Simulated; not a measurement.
**C₃H₁₀BN: one molecule under many settings**

How do the results and run time of C₃H₁₀BN respond when the settings are drawn wide?

The runs use an electronic-structure code, Gaussian basis; the settings change from run to run.

## (1) The molecule

The geometry comes from an earlier relaxation with PBE0-D4 in a triple-zeta def2 set; it is a stationary point, not always the lowest conformer.

SMILES `CNB(C)C`, 15 atoms, charge 0, spin multiplicity 1.

Atoms are counted from 1 here; the program's logs count them from 0.

Bond lengths: C1–N2 1.442 Å, C1–H6 1.095 Å, C1–H7 1.095 Å, C1–H8 1.089 Å, N2–B3 1.399 Å, N2–H9 1.008 Å, B3–C4 1.578 Å, B3–C5 1.581 Å, C4–H10 1.091 Å, C4–H11 1.095 Å, C4–H12 1.096 Å, C5–H13 1.094 Å, C5–H14 1.096 Å, C5–H15 1.095 Å. Angles: N2–C1–H6 111.6°, N2–C1–H7 111.7°, N2–C1–H8 110.0°, H6–C1–H7 107.9°, H6–C1–H8 107.8°, H7–C1–H8 107.8°, C1–N2–B3 129.7°, C1–N2–H9 113.2°, B3–N2–H9 117.1°, N2–B3–C4 122.7°, N2–B3–C5 118.0°, C4–B3–C5 119.3°, B3–C4–H10 116.2°, B3–C4–H11 110.0°, B3–C4–H12 109.7°, H10–C4–H11 107.5°, H10–C4–H12 107.4°, H11–C4–H12 105.5° and more.

## (2) RPA/6-31G*

Set apart from the defaults: relativity set to none, the search for lower states set to light.

in.yaml

```yaml
crystal:
  periodic: [false, false, false]
  atoms:
    - {symbol: C, position_ang: [-1.262125, -1.005236, 1.389285]}
    - {symbol: N, position_ang: [-0.635176, 0.173022, 0.843955]}
    - {symbol: B, position_ang: [0.242431, 0.299666, -0.238463]}
    - {symbol: C, position_ang: [0.720457, -0.934338, -1.098843]}
    - {symbol: C, position_ang: [0.764749, 1.745897, -0.605289]}
    - {symbol: H, position_ang: [-0.996579, -1.152671, 2.441324]}
    - {symbol: H, position_ang: [-2.353907, -0.950061, 1.322848]}
    - {symbol: H, position_ang: [-0.940273, -1.887382, 0.838739]}
    - {symbol: H, position_ang: [-0.887498, 1.018727, 1.331884]}
    - {symbol: H, position_ang: [0.365211, -1.913976, -0.774262]}
    - {symbol: H, position_ang: [1.814821, -0.972360, -1.124980]}
    - {symbol: H, position_ang: [0.407687, -0.801591, -2.140740]}
    - {symbol: H, position_ang: [0.376520, 2.539568, 0.040178]}
    - {symbol: H, position_ang: [0.503431, 2.002708, -1.637772]}
    - {symbol: H, position_ang: [1.858449, 1.787325, -0.558266]}
basis:
  gaussian: {orbitals: "6-31G*"}
hamiltonian: {xc: {name: HF}, pseudopotentials: {relativity: none}}
correlation: {method: rpa}
scf: {lower_state_search: light}
```

Launch:

```
> dft run in.yaml --threads 4 --pin off --events-out ev --progress --plain --max-ram 10444MiB
```

The log of the run:

```text
Functional definition: HF
  name "HF"
  cite "Fock, Z. Phys. 61, 126 (1930) doi:10.1007/BF01340294"
  parent pbe
  exchange = exact_x
  correlation = 0
1028 factors; integrals over basis functions are off by at most 7.0e-4 eV
mean field evaluation 1: about -5401.1033 eV, gradient 3.5e1 eV
mean field evaluation 2: about -5401.1630 eV, gradient 3.5e1 eV
mean field evaluation 4: about -5404.4114 eV, gradient 3.7e0 eV
mean field evaluation 8: about -5404.4527 eV, gradient 8.2e-5 eV
mean field -5404.45269519 eV, -198.6099732788 hartree, gradient 2.9e-6 eV, S^2 0.000000; 0 other end points of the search recorded, 0 dependent functions left out
5 core orbitals not correlated: weight in the atoms' cores, before any rotation towards them, 1.000 or more for the frozen orbitals, at most 0.000 for the correlated occupied ones
reference -5404.45269519 eV, -198.6099732788 hartree; 15, 15 occupied and 75, 75 virtual orbitals, 1028 factors
Total energy: -5424.76095158 eV, -199.3562879355 hartree
```

Run time: 0.6 s. Hardware: 4 threads of Arm Neoverse V2, shared host.

## (3) SVWN5/aug-cc-pVTZ

Options: charge +1, multiplicity 2, restricted open-shell orbitals.

Edit in.yaml of step 2 so:

```diff
@@ -19,5 +19,6 @@
 basis:
-  gaussian: {orbitals: "6-31G*"}
-hamiltonian: {xc: {name: HF}, pseudopotentials: {relativity: none}}
-correlation: {method: rpa}
-scf: {lower_state_search: light}
+  gaussian: {orbitals: aug-cc-pVTZ}
+total_charge: 1
+magnetization: {spin_polarized: false, initial_magnetization: 1}
+hamiltonian: {xc: {name: SVWN5}}
+output: {forces: true}
```

The command is unchanged.

The log of the run, shortened:

```text
Functional definition: SVWN5
  name "SVWN5"
  cite "Dirac, Proc. Camb. Phil. Soc. 26, 376 (1930) doi:10.1017/S0305004100016108"
  cite "Slater, Phys. Rev. 81, 385 (1951) doi:10.1103/PhysRev.81.385"
  cite "Vosko, Wilk & Nusair, Can. J. Phys. 58, 1200 (1980) doi:10.1139/p80-159"
[...]
1671 factors; their error is unknown
[...]
mean field -5383.59421077 eV, -197.8434381146 hartree, gradient 2.5e-5 eV, S^2 0.750000; 8 other end points of the search recorded, 0 dependent functions left out
[...]
reference -5383.59426343 eV, -197.8434400498 hartree; 20, 19 occupied and 440, 441 virtual orbitals, 1671 factors
Total energy: -5383.59426343 eV, -197.8434400498 hartree
Atom 0 at    -1.262125    -1.005236     1.389285 Å, force     0.927525     0.705780    -1.672554 eV/Å
Atom 1 at    -0.635176     0.173022     0.843955 Å, force    -1.763720    -1.894958     1.984029 eV/Å
[...]
Atom 5 at    -0.996579    -1.152671     2.441324 Å, force    -0.048105     0.332256     0.675876 eV/Å
Atom 6 at    -2.353907    -0.950061     1.322848 Å, force    -0.616187     0.170144     0.265260 eV/Å
Atom 7 at    -0.940273    -1.887382     0.838739 Å, force     0.106228    -0.210363    -0.275206 eV/Å
Atom 8 at    -0.887498     1.018727     1.331884 Å, force     0.083400     0.799367     0.787633 eV/Å
Atom 9 at     0.365211    -1.913976    -0.774262 Å, force    -0.063416    -0.277920     0.333434 eV/Å
Atom 10 at     1.814821    -0.972360    -1.124980 Å, force     0.309598    -0.133271    -0.163048 eV/Å
Atom 11 at     0.407687    -0.801591    -2.140740 Å, force    -0.047527     0.367082    -0.309758 eV/Å
Atom 12 at     0.376520     2.539568     0.040178 Å, force    -0.328269     0.162725     0.158693 eV/Å
Atom 13 at     0.503431     2.002708    -1.637772 Å, force     0.076276     0.255756    -0.307918 eV/Å
Atom 14 at     1.858449     1.787325    -0.558266 Å, force     0.394128    -0.343889    -0.120502 eV/Å
Dipole moment:    -0.354743    -0.058224     0.431905 e Å
```

Wall time 26 s (4 threads of Arm Neoverse V2, shared host); peak memory 1.6 GiB.

Largest force 3.262 eV/Å.

## (4) BHLYP/cc-pVDZ

This run has atoms shaken by 0.08 Å.

in.yaml

```yaml
crystal:
  periodic: [false, false, false]
  atoms:
    - {symbol: C, position_ang: [-1.343992, -1.007563, 1.389440]}
    - {symbol: N, position_ang: [-0.522644, 0.152354, 1.046236]}
    - {symbol: B, position_ang: [0.263226, 0.311614, -0.184569]}
    - {symbol: C, position_ang: [0.737787, -0.920433, -1.004791]}
    - {symbol: C, position_ang: [0.798829, 1.839969, -0.686438]}
    - {symbol: H, position_ang: [-0.955877, -1.146480, 2.591317]}
    - {symbol: H, position_ang: [-2.309444, -0.933065, 1.426742]}
    - {symbol: H, position_ang: [-0.855342, -1.934361, 0.874994]}
    - {symbol: H, position_ang: [-0.791601, 1.128668, 1.201424]}
    - {symbol: H, position_ang: [0.330419, -1.867030, -0.731745]}
    - {symbol: H, position_ang: [1.784578, -1.019038, -1.082039]}
    - {symbol: H, position_ang: [0.531876, -0.665645, -2.010005]}
    - {symbol: H, position_ang: [0.401794, 2.485299, 0.006260]}
    - {symbol: H, position_ang: [0.322097, 2.139677, -1.595992]}
    - {symbol: H, position_ang: [1.992626, 1.817987, -0.544449]}
basis:
  gaussian: {orbitals: cc-pVDZ}
hamiltonian: {xc: {name: BHLYP}}
output: {forces: true}
```

The command is unchanged.

The log of the run, shortened:

```text
Functional definition: BHLYP
  name "BHLYP"
  cite "Becke, J. Chem. Phys. 98, 1372 (1993) doi:10.1063/1.464304"
  cite "Becke, Phys. Rev. A 38, 3098 (1988) doi:10.1103/PhysRevA.38.3098"
  cite "Lee, Yang & Parr, Phys. Rev. B 37, 785 (1988) doi:10.1103/PhysRevB.37.785"
[...]
1088 factors; integrals over basis functions are off by at most 1.4e-3 eV
[...]
mean field -5436.66120465 eV, -199.7936141694 hartree, gradient 3.0e-5 eV, S^2 0.000000; 0 other end points of the search recorded, 0 dependent functions left out
[...]
reference -5436.66137615 eV, -199.7936204720 hartree; 20, 20 occupied and 100, 100 virtual orbitals, 1088 factors
Total energy: -5436.66137615 eV, -199.7936204720 hartree
Atom 0 at    -1.343992    -1.007563     1.389440 Å, force    10.240059    -1.525406     3.968332 eV/Å
Atom 1 at    -0.522644     0.152354     1.046236 Å, force     0.590979     1.871282    -3.971907 eV/Å
[...]
Atom 5 at    -0.955877    -1.146480     2.591317 Å, force    -1.692376    -0.329518    -2.997042 eV/Å
Atom 6 at    -2.309444    -0.933065     1.426742 Å, force    -6.094768     0.590540    -0.473786 eV/Å
Atom 7 at    -0.855342    -1.934361     0.874994 Å, force    -1.599592     1.791701     0.782192 eV/Å
Atom 8 at    -0.791601     1.128668     1.201424 Å, force    -0.853959    -1.071045     1.153808 eV/Å
Atom 9 at     0.330419    -1.867030    -0.731745 Å, force    -0.427434    -0.851789     0.006167 eV/Å
Atom 10 at     1.784578    -1.019038    -1.082039 Å, force     1.762561    -0.061199     0.479655 eV/Å
Atom 11 at     0.531876    -0.665645    -2.010005 Å, force    -0.838778    -0.054849    -1.639674 eV/Å
Atom 12 at     0.401794     2.485299     0.006260 Å, force    -0.667475     2.189577     2.131883 eV/Å
Atom 13 at     0.322097     2.139677    -1.595992 Å, force     0.564307     0.010925    -1.282436 eV/Å
Atom 14 at     1.992626     1.817987    -0.544449 Å, force    -2.801488     0.408042    -1.070546 eV/Å
Dipole moment:    -0.250033    -0.009195     0.054357 e Å
```

Wall time 1.7 s (4 threads of Arm Neoverse V2, shared host).

Largest force 11.088 eV/Å, dipole 1.23 D.

## (5) BHLYP/def2-mTZVPP

This run has density fitting with cc-pVTZ-jkfit, high accuracy.

in.yaml

```yaml
crystal:
  periodic: [false, false, false]
  atoms:
    - {symbol: C, position_ang: [-1.262125, -1.005236, 1.389285]}
    - {symbol: N, position_ang: [-0.635176, 0.173022, 0.843955]}
    - {symbol: B, position_ang: [0.242431, 0.299666, -0.238463]}
    - {symbol: C, position_ang: [0.720457, -0.934338, -1.098843]}
    - {symbol: C, position_ang: [0.764749, 1.745897, -0.605289]}
    - {symbol: H, position_ang: [-0.996579, -1.152671, 2.441324]}
    - {symbol: H, position_ang: [-2.353907, -0.950061, 1.322848]}
    - {symbol: H, position_ang: [-0.940273, -1.887382, 0.838739]}
    - {symbol: H, position_ang: [-0.887498, 1.018727, 1.331884]}
    - {symbol: H, position_ang: [0.365211, -1.913976, -0.774262]}
    - {symbol: H, position_ang: [1.814821, -0.972360, -1.124980]}
    - {symbol: H, position_ang: [0.407687, -0.801591, -2.140740]}
    - {symbol: H, position_ang: [0.376520, 2.539568, 0.040178]}
    - {symbol: H, position_ang: [0.503431, 2.002708, -1.637772]}
    - {symbol: H, position_ang: [1.858449, 1.787325, -0.558266]}
basis:
  gaussian: {orbitals: def2-mTZVPP, fitting: {mean_field: cc-pVTZ-jkfit}}
hamiltonian: {xc: {name: BHLYP}}
accuracy: high
```

Same command.

The log of the run:

```text
Functional definition: BHLYP
  name "BHLYP"
  cite "Becke, J. Chem. Phys. 98, 1372 (1993) doi:10.1063/1.464304"
  cite "Becke, Phys. Rev. A 38, 3098 (1988) doi:10.1103/PhysRevA.38.3098"
  cite "Lee, Yang & Parr, Phys. Rev. B 37, 785 (1988) doi:10.1103/PhysRevB.37.785"
  parameter a = 0.5
  exchange = (1 - a)*b88_x + a*exact_x
  correlation = lyp_c
695 factors; integrals over basis functions are off by at most 2.1e-1 eV
mean field evaluation 1: about -5432.0159 eV, gradient 6.3e1 eV
mean field evaluation 2: about -5433.6473 eV, gradient 5.6e1 eV
mean field evaluation 4: about -5440.6234 eV, gradient 2.6e0 eV
mean field evaluation 8: about -5440.6400 eV, gradient 9.2e-2 eV
mean field evaluation 16: about -5440.6400 eV, gradient 5.6e-6 eV
mean field -5440.64002667 eV, -199.9398331819 hartree, gradient 2.6e-8 eV, S^2 0.000000; 0 other end points of the search recorded, 0 dependent functions left out
reference -5440.64005844 eV, -199.9398343494 hartree; 20, 20 occupied and 130, 130 virtual orbitals, 695 factors
Total energy: -5440.64005844 eV, -199.9398343494 hartree
```

Wall time 2.5 s (4 threads of Arm Neoverse V2, shared host); peak memory 0.26 GiB.

[end of part 1 of 2]
